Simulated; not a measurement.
# Sn (Immm): check of PAW against all-electron LAPW in Python

How well does PAW follow the all-electron answer for Sn (Immm)? Aim: a check of PAW against all-electron LAPW, for Sn (Immm), run from a script.

Program: an electronic-structure code, driven from Python. The levels of theory stand in the script. These are calculated values, not measurements.

## Step 1: The system

The structure is orthorhombic, space group Immm (No. 71). Conventional cell: a = 3.453 Å, b = 3.551 Å, c = 4.677 Å, α = 90.00°, β = 90.00°, γ = 90.00°. Sn (site symmetry mmm) has 12 Sn at 3.41 to 3.55 Å as nearest neighbours.

The script holds or builds the structure itself.

## Step 2: The code

paw_lapw_sn.py

```python
import dft as az
import numpy as np
from tabulate import tabulate


def count_gap(report):
    # lowest empty less highest filled band, counting bands; zero where they overlap
    return max(report.get("gap_by_band_count_ev") or 0.0, 0.0)


def main() -> None:
    vectors = np.array([
        [-1.726539, 1.775547, 2.338342],
        [1.726539, -1.775547, 2.338342],
        [1.726539, 1.775547, -2.338342],
    ])
    sn = az.Lattice.of(vectors).atom("Sn", (0.0, 0.0, 0.0))

    setup = (
        sn.calculation()
        .kpoints(length=32)
        .occupations(az.OccupationsMethod.FERMI_DIRAC, width=0.05)
        .functional("LDA")
        .stress()
        .forces()
        .band_table()
    )
    variants = {
        "PAW": setup.pseudopotentials("paw"),
        "LAPW": setup.pseudopotentials("all_electron", lapw=True),
    }
    rows = []
    for label, variant in variants.items():
        report = variant.run(threads=1).report
        levels = np.array(report["eigenvalues_ev"][0]) - report["fermi_energy_ev"]
        print(label, "levels at the first k-point near E_F:", np.round(levels[np.abs(levels) < 5], 3))
        rows.append((label, report["n_electrons"], np.trace(report["stress_gpa"]) / 3, count_gap(report)))
    print(tabulate(rows, headers=["treatment", "electrons in bands", "P GPa", "gap by band count eV"], floatfmt=".4f", tablefmt="github"))


if __name__ == "__main__":
    main()
```

## Step 3: The calls as engine input

The package turns the script's settings into the engine's input (first run):

```yaml
crystal:
  lattice:
    - [-1.726539, 1.775547, 2.338342]
    - [1.726539, -1.775547, 2.338342]
    - [1.726539, 1.775547, -2.338342]
  atoms:
    - { symbol: Sn, position: [0.0, 0.0, 0.0] }
kpoints:
  mp_grid:
    grid: [11, 12, 13]
hamiltonian:
  xc: lda
  pseudopotentials:
    kind: paw
scf:
  occupations:
    method: fermi_dirac
    width: 0.05
output:
  forces: true
  stress: true
  eigenvalues: true
```

## Step 4: Launch

Launch:

```sh
$ python paw_lapw_sn.py
```

Standard output:

```text
DeckWarning: basis.ecutwfc = 420 eV, auto-derived from the records' recommended cutoffs: set by Sn (normal level)
DeckWarning: crystal.symmetry: narrowed to the stabiliser of the k-point mesh — unitary ops 8 → 2; excluded 6 operations that carry a point of the 11×12×13 mesh (shift [0, 0, 0]) off the mesh (the run samples exactly the mesh kpoints.mp_grid names, as under crystal.symmetry.detect: false, and its converged state has [...]
PAW levels at the first k-point near E_F: []
LAPW levels at the first k-point near E_F: []
| treatment   |   electrons in bands |   P GPa |   gap by band count eV |
|-------------|----------------------|---------|------------------------|
| PAW         |              14.0000 | -4.7292 |                 0.0000 |
| LAPW        |              22.0000 | -4.7247 |                 0.0000 |
```

(Warnings from the package without file and line, shortened.)

Wall time 80 s (1 thread of Intel Xeon Platinum 8259CL at 2.50GHz (Skylake/Cascade Lake), shared host); peak memory 1 GiB.

## Step 5: What changed from run to run

The engine's inputs for the other runs:

Run 2, against run 1:

```diff
@@ -14 +14,2 @@
-    kind: paw
+    kind: all_electron
+    lapw: {}
```

## Step 6: Run by run

From the records of these 2 runs:

```
run    potentials  energy (eV/atom)  pressure (GPa)  SCF cycles  CPU time (s)
  1           paw        -5879.4432           -4.73           6            14
  2  all_electron      -167944.8339           -4.72           7            65
```

Energies are free energies F = E - TS of the smeared occupations. Totals under unlike functionals or potentials can't be compared directly.

## Step 7: Summary of results

| quantity | value |
| --- | --- |
| runs compared | 2 |
| difference in pressure | 0.00 GPa |

In words: PAW gives -4.729 GPa and LAPW -4.725 GPa, 0.004 GPa apart. They took 13.6 and 65.3 s of processor time. What to keep in mind:
- The computed bands are complete only to about 5.8 eV above the Fermi level.
- This isn't the structure that Sn takes at ambient conditions.
- Pressure is positive in compression; the treatments may keep other shells as core, so totals and counts of electrons can differ.
